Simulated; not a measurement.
# GaH4+ (triplet): correlated methods under varied settings at scale of all distances = 2.390

Aim: run GaH4+ (triplet) at one geometry under a spread of methods and options, and see what each costs and gives.

The runs use an electronic-structure code, Gaussian basis; the settings change from run to run.

20 further runs of the same task are left out: 3 for a known fault of the program, 16 that didn't finish, 1 set aside as unsound or not needed.

## Step 1: The system

The geometry derives from a PBE0/def2-TZVP stationary point (not a proven minimum). All distances are scaled together. No spin-orbit coupling is included. The filled d shell of Ga may be among the frozen orbitals whatever the setting's name suggests; the logs give the count.

5 atoms, charge 1, spin multiplicity 3.

Atoms are counted from 1 here; the program's logs count them from 0.

No contacts short enough for the rule that draws bonds.

## Step 2: CASCI(4,4)/cc-pVDZ

The input, in.yaml:

```yaml
crystal:
  periodic: [false, false, false]
  atoms:
    - {symbol: Ga, position_ang: [0.000000, 0.000000, 0.000000]}
    - {symbol: H, position_ang: [1.559485, 1.587211, 3.235747]}
    - {symbol: H, position_ang: [-1.583410, -1.563285, 3.235775]}
    - {symbol: H, position_ang: [-1.563264, 1.559463, -3.247395]}
    - {symbol: H, position_ang: [1.587189, -1.583389, -3.224128]}
basis:
  gaussian: {orbitals: cc-pVDZ, fitting: {mean_field: def2-universal-jkfit}}
total_charge: 1
magnetization: {spin_polarized: false, initial_magnetization: 2}
correlation: {active_space: {window: {electrons: 4, orbitals: 4}, fixed_orbitals: true, states: [{multiplicity: 3, weights: [0.5, 1]}, {multiplicity: 5, weights: [1]}]}}
accuracy: high
```

Run with:

```
$ dft run in.yaml --threads 1 --pin off --events-out ev --progress --plain --max-ram 2393MiB
```

The program printed:

```text
Functional definition: HF
  name "HF"
  cite "Fock, Z. Phys. 61, 126 (1930) doi:10.1007/BF01340294"
  parent pbe
  exchange = exact_x
  correlation = 0
338 factors; integrals over basis functions are off by at most 6.7e-1 eV
mean field evaluation 1: about -52371.7772 eV, gradient 8.5e0 eV
mean field evaluation 2: about -52368.2075 eV, gradient 1.1e1 eV
mean field evaluation 4: about -52375.3937 eV, gradient 4.0e0 eV
mean field evaluation 8: about -52375.6279 eV, gradient 3.0e-1 eV
mean field evaluation 16: about -52375.6299 eV, gradient 1.4e-8 eV
mean field evaluation 32: about -52375.2753 eV, gradient 2.0e-5 eV
mean field -52375.62987751 eV, -1924.7688965214 hartree, gradient 1.1e-8 eV, S^2 2.000000; 8 other end points of the search recorded, 0 dependent functions left out
reference -52375.62987751 eV, -1924.7688965214 hartree; 18, 16 occupied and 29, 31 virtual orbitals, 338 factors
state -52380.80108053 eV, -1924.9589347274 hartree
state -52380.80042330 eV, -1924.9589105746 hartree
state -52380.80092235 eV, -1924.9589289144 hartree
Total energy: -52380.80075437 eV, -1924.9589227411 hartree
```

Wall time 1.6 s (1 thread of Arm Neoverse N1, shared host).

From the report: 8 determinants; active occupations (of the averaged states) 1.01, 1.00, 1.00, 0.99.

## Step 3: CISD/def2-TZVP

The input, in.yaml:

```yaml
crystal:
  periodic: [false, false, false]
  atoms:
    - {symbol: Ga, position_ang: [0.000000, 0.000000, 0.000000]}
    - {symbol: H, position_ang: [1.559485, 1.587211, 3.235747]}
    - {symbol: H, position_ang: [-1.583410, -1.563285, 3.235775]}
    - {symbol: H, position_ang: [-1.563264, 1.559463, -3.247395]}
    - {symbol: H, position_ang: [1.587189, -1.583389, -3.224128]}
basis:
  gaussian: {orbitals: def2-TZVP}
total_charge: 1
magnetization: {spin_polarized: false, initial_magnetization: 2}
correlation: {active_space: {ras: {orbitals: [2, 2, 54], electrons: 6, max_holes: 2, max_particles: 2}, fixed_orbitals: true}}
```

Launched as before.

The program printed:

```text
Functional definition: HF
  name "HF"
  cite "Fock, Z. Phys. 61, 126 (1930) doi:10.1007/BF01340294"
  parent pbe
  exchange = exact_x
  correlation = 0
511 factors; integrals over basis functions are off by at most 7.0e-4 eV
mean field evaluation 1: about -52372.7242 eV, gradient 8.8e0 eV
mean field evaluation 2: about -52372.7249 eV, gradient 8.8e0 eV
mean field evaluation 4: about -52376.0535 eV, gradient 4.9e0 eV
mean field evaluation 8: about -52376.5949 eV, gradient 9.0e-1 eV
mean field evaluation 16: about -52376.6071 eV, gradient 1.6e-3 eV
mean field evaluation 32: about -52376.2476 eV, gradient 2.1e-4 eV
mean field evaluation 64: about -52372.4194 eV, gradient 1.3e-1 eV
mean field -52376.60706644 eV, -1924.8048075522 hartree, gradient 9.3e-6 eV, S^2 2.000000; 6 other end points of the search recorded, 0 dependent functions left out
reference -52376.60706644 eV, -1924.8048075522 hartree; 18, 16 occupied and 54, 56 virtual orbitals, 511 factors
state -52382.86333453 eV, -1925.0347211638 hartree
Total energy: -52382.86333453 eV, -1925.0347211638 hartree
```

Wall time 5.5 s (1 thread of Arm Neoverse N1, shared host).

From the report: 31,000 determinants.

## Step 4: BCCD(T)/cc-pVDZ

in.yaml: that of step 3 with these lines changed.

```diff
@@ -9,5 +9,7 @@
 basis:
-  gaussian: {orbitals: def2-TZVP}
+  gaussian: {orbitals: cc-pVDZ, fitting: {mean_field: def2-universal-jkfit}, point_charges: [{charge: 0.50, position_ang: [4.218, -0.755, -0.180]}]}
 total_charge: 1
 magnetization: {spin_polarized: false, initial_magnetization: 2}
-correlation: {active_space: {ras: {orbitals: [2, 2, 54], electrons: 6, max_holes: 2, max_particles: 2}, fixed_orbitals: true}}
+hamiltonian: {xc: {name: r2SCAN}}
+correlation: {method: bccd_t, electrons: valence}
+output: {forces: true}
```

The command is unchanged.

The program printed:

```text
Functional definition: r2SCAN
  name "r2SCAN"
  cite "Furness, Kaplan, Ning, Perdew & Sun, J. Phys. Chem. Lett. 11, 8208 (2020) doi:10.1021/acs.jpclett.0c02405"
  cite "Furness, Kaplan, Ning, Perdew & Sun, J. Phys. Chem. Lett. 11, 9248 (2020) doi:10.1021/acs.jpclett.0c03077"
  parent r2scan
  parameter k0 = 0.174
  parameter k1 = 0.065
  parameter a1 = 4.9479
  exchange = r2scan_x(k0 = k0, k1 = k1, a1 = a1)
  correlation = r2scan_c
338 factors; integrals over basis functions are off by at most 6.8e-1 eV
mean field evaluation 1: about -52411.8602 eV, gradient 1.8e1 eV
mean field evaluation 2: about -52411.8578 eV, gradient 1.8e1 eV
mean field evaluation 4: about -52396.0147 eV, gradient 2.8e1 eV
mean field evaluation 8: about -52419.5414 eV, gradient 1.9e0 eV
mean field evaluation 16: about -52419.3119 eV, gradient 3.5e0 eV
mean field evaluation 32: about -52419.3919 eV, gradient 1.4e-2 eV
mean field -52419.60452441 eV, -1926.3849349881 hartree, gradient 2.7e-6 eV, S^2 2.000000; 2 other end points of the search recorded, 0 dependent functions left out
mean field evaluation 64: about -52368.4310 eV, gradient 8.6e0 eV
unrestricted determinant -52379.90825828 eV, -1924.9261241146 hartree, S^2 3.0000
9 core orbitals not correlated: weight in the atoms' cores, before any rotation towards them, 1.000 or more for the frozen orbitals, at most 0.000 for the correlated occupied ones
reference -52373.42528122 eV, -1924.6878791020 hartree; 9, 7 occupied and 29, 31 virtual orbitals, 338 factors
second order -6.88986563 eV of doubles, -0.52416301 eV of singles
cycle   1  -3.85084101 eV  change    -1.3e0 eV  update   1.6e-1
cycle   2  -4.79393352 eV  change   -9.4e-1 eV  update   1.4e-1
cycle   3  -5.54677927 eV  change   -7.5e-1 eV  update   1.2e-1
cycle   4  -6.15040229 eV  change   -6.0e-1 eV  update   1.0e-1
cycle   5  -6.62461161 eV  change   -4.7e-1 eV  update   8.4e-2
cycle   6  -6.98658601 eV  change   -3.6e-1 eV  update   6.6e-2
cycle   7  -8.08672036 eV  change    -1.1e0 eV  update   5.0e-2
cycle   8  -7.65467204 eV  change    4.3e-1 eV  update   1.1e-2
cycle   9  -7.76785806 eV  change   -1.1e-1 eV  update   1.4e-2
cycle  10  -7.83619424 eV  change   -6.8e-2 eV  update   7.1e-3
cycle  11  -7.89604744 eV  change   -6.0e-2 eV  update   3.2e-3
cycle  12  -7.89058326 eV  change    5.5e-3 eV  update   5.5e-4
cycle  13  -7.88749457 eV  change    3.1e-3 eV  update   2.0e-4
cycle  14  -7.88829877 eV  change   -8.0e-4 eV  update   8.1e-5
cycle  15  -7.88793000 eV  change    3.7e-4 eV  update   4.1e-5
cycle  16  -7.88845578 eV  change   -5.3e-4 eV  update   3.3e-5
cycle  17  -7.88835086 eV  change    1.0e-4 eV  update   1.0e-5
cycle  18  -7.88836991 eV  change   -1.9e-5 eV  update   4.3e-6
cycle  19  -7.88835493 eV  change    1.5e-5 eV  update   1.8e-6
cycle  20  -7.88835508 eV  change   -1.5e-7 eV  update   8.5e-7
cycle  21  -7.88835829 eV  change   -3.2e-6 eV  update   5.4e-7
cycle  22  -7.88835617 eV  change    2.1e-6 eV  update   3.7e-7
cycle  23  -7.88835941 eV  change   -3.2e-6 eV  update   3.1e-7
cycle  24  -7.88835941 eV  change   -4.2e-9 eV  update   2.4e-7
cycle  25  -7.88836098 eV  change   -1.6e-6 eV  update   3.5e-7
cycle  26  -7.88836370 eV  change   -2.7e-6 eV  update   2.8e-7
perturbative correction -0.04050389 eV, -0.0014884907 hartree
WARN: these amplitudes may be one of several solutions (largest doubles amplitude 0.93, level shift 13.43 eV)
the calculation of the forces begins
Total energy: -52381.35414881 eV, -1924.9792596115 hartree
Atom 0 at     0.000000     0.000000     0.000000 Å, force    -0.363965     0.065432     0.012476 eV/Å
Atom 1 at     1.559485     1.587211     3.235747 Å, force    -0.006286    -0.006198    -0.013693 eV/Å
Atom 2 at    -1.583410    -1.563285     3.235775 Å, force     0.007074     0.007150    -0.015757 eV/Å
Atom 3 at    -1.563264     1.559463    -3.247395 Å, force     0.008720    -0.008824     0.018109 eV/Å
Atom 4 at     1.587189    -1.583389    -3.224128 Å, force    -0.007430     0.007192     0.014236 eV/Å
Dipole moment:    -0.086617     0.015488     0.002946 e Å
```

Run time: 28 s. Hardware: 1 thread of Arm Neoverse N1, shared host.

From the report: correlation -7.9289 eV; largest double amplitude 0.93. The report flags that the cluster equations may have other roots.

## Step 5: NEVPT2(2,8)/cc-pVDZ

The input, in.yaml:

```yaml
crystal:
  periodic: [false, false, false]
  atoms:
    - {symbol: Ga, position_ang: [0.000000, 0.000000, 0.000000]}
    - {symbol: H, position_ang: [1.559485, 1.587211, 3.235747]}
    - {symbol: H, position_ang: [-1.583410, -1.563285, 3.235775]}
    - {symbol: H, position_ang: [-1.563264, 1.559463, -3.247395]}
    - {symbol: H, position_ang: [1.587189, -1.583389, -3.224128]}
basis:
  gaussian: {orbitals: cc-pVDZ}
total_charge: 1
magnetization: {spin_polarized: false, initial_magnetization: 2}
correlation: {method: sc_nevpt2, electrons: valence, active_space: {window: {electrons: 2, orbitals: 8}}}
scf: {lower_state_search: off}
```

Launched as before.

The program printed:

```text
Functional definition: HF
  name "HF"
  cite "Fock, Z. Phys. 61, 126 (1930) doi:10.1007/BF01340294"
  parent pbe
  exchange = exact_x
  correlation = 0
these checks for a lower state are left out or cut short: stability, starts, cluster_reference, orbital_swaps, neighbouring_geometries, increment
492 factors; integrals over basis functions are off by at most 4.8e-4 eV
mean field evaluation 1: about -52371.7762 eV, gradient 8.5e0 eV
mean field evaluation 2: about -52371.7781 eV, gradient 8.5e0 eV
mean field evaluation 4: about -52375.1078 eV, gradient 4.8e0 eV
mean field evaluation 8: about -52375.6258 eV, gradient 5.6e-1 eV
mean field evaluation 16: about -52375.6311 eV, gradient 2.6e-6 eV
mean field -52375.63110802 eV, -1924.7689417419 hartree, gradient 2.6e-6 eV, S^2 2.000000; 0 other end points of the search recorded, 0 dependent functions left out
reference -52375.63110802 eV, -1924.7689417419 hartree; 18, 16 occupied and 29, 31 virtual orbitals, 492 factors
state -52375.63114545 eV, -1924.7689431174 hartree
state -52375.63114545 eV, -1924.7689431174 hartree; corrected -52378.96985462 eV, -1924.8916384162 hartree
WARN: 6 active orbitals are nearly empty or full. The corrections depend on them more than the energy does, and are more stable in an active space without them
Total energy: -52378.96985462 eV, -1924.8916384162 hartree
Checks for a lower state left out: stability, starts, cluster_reference, orbital_swaps, neighbouring_geometries, increment
```

Wall time 8 s (1 thread of Arm Neoverse N1, shared host).

From the report: 18 determinants; active occupations 1.00, 1.00, 0.00, 0.00, 0.00, 0.00, 0.00, 0.00. The report marks this result as in doubt.

[end of part 1 of 2]
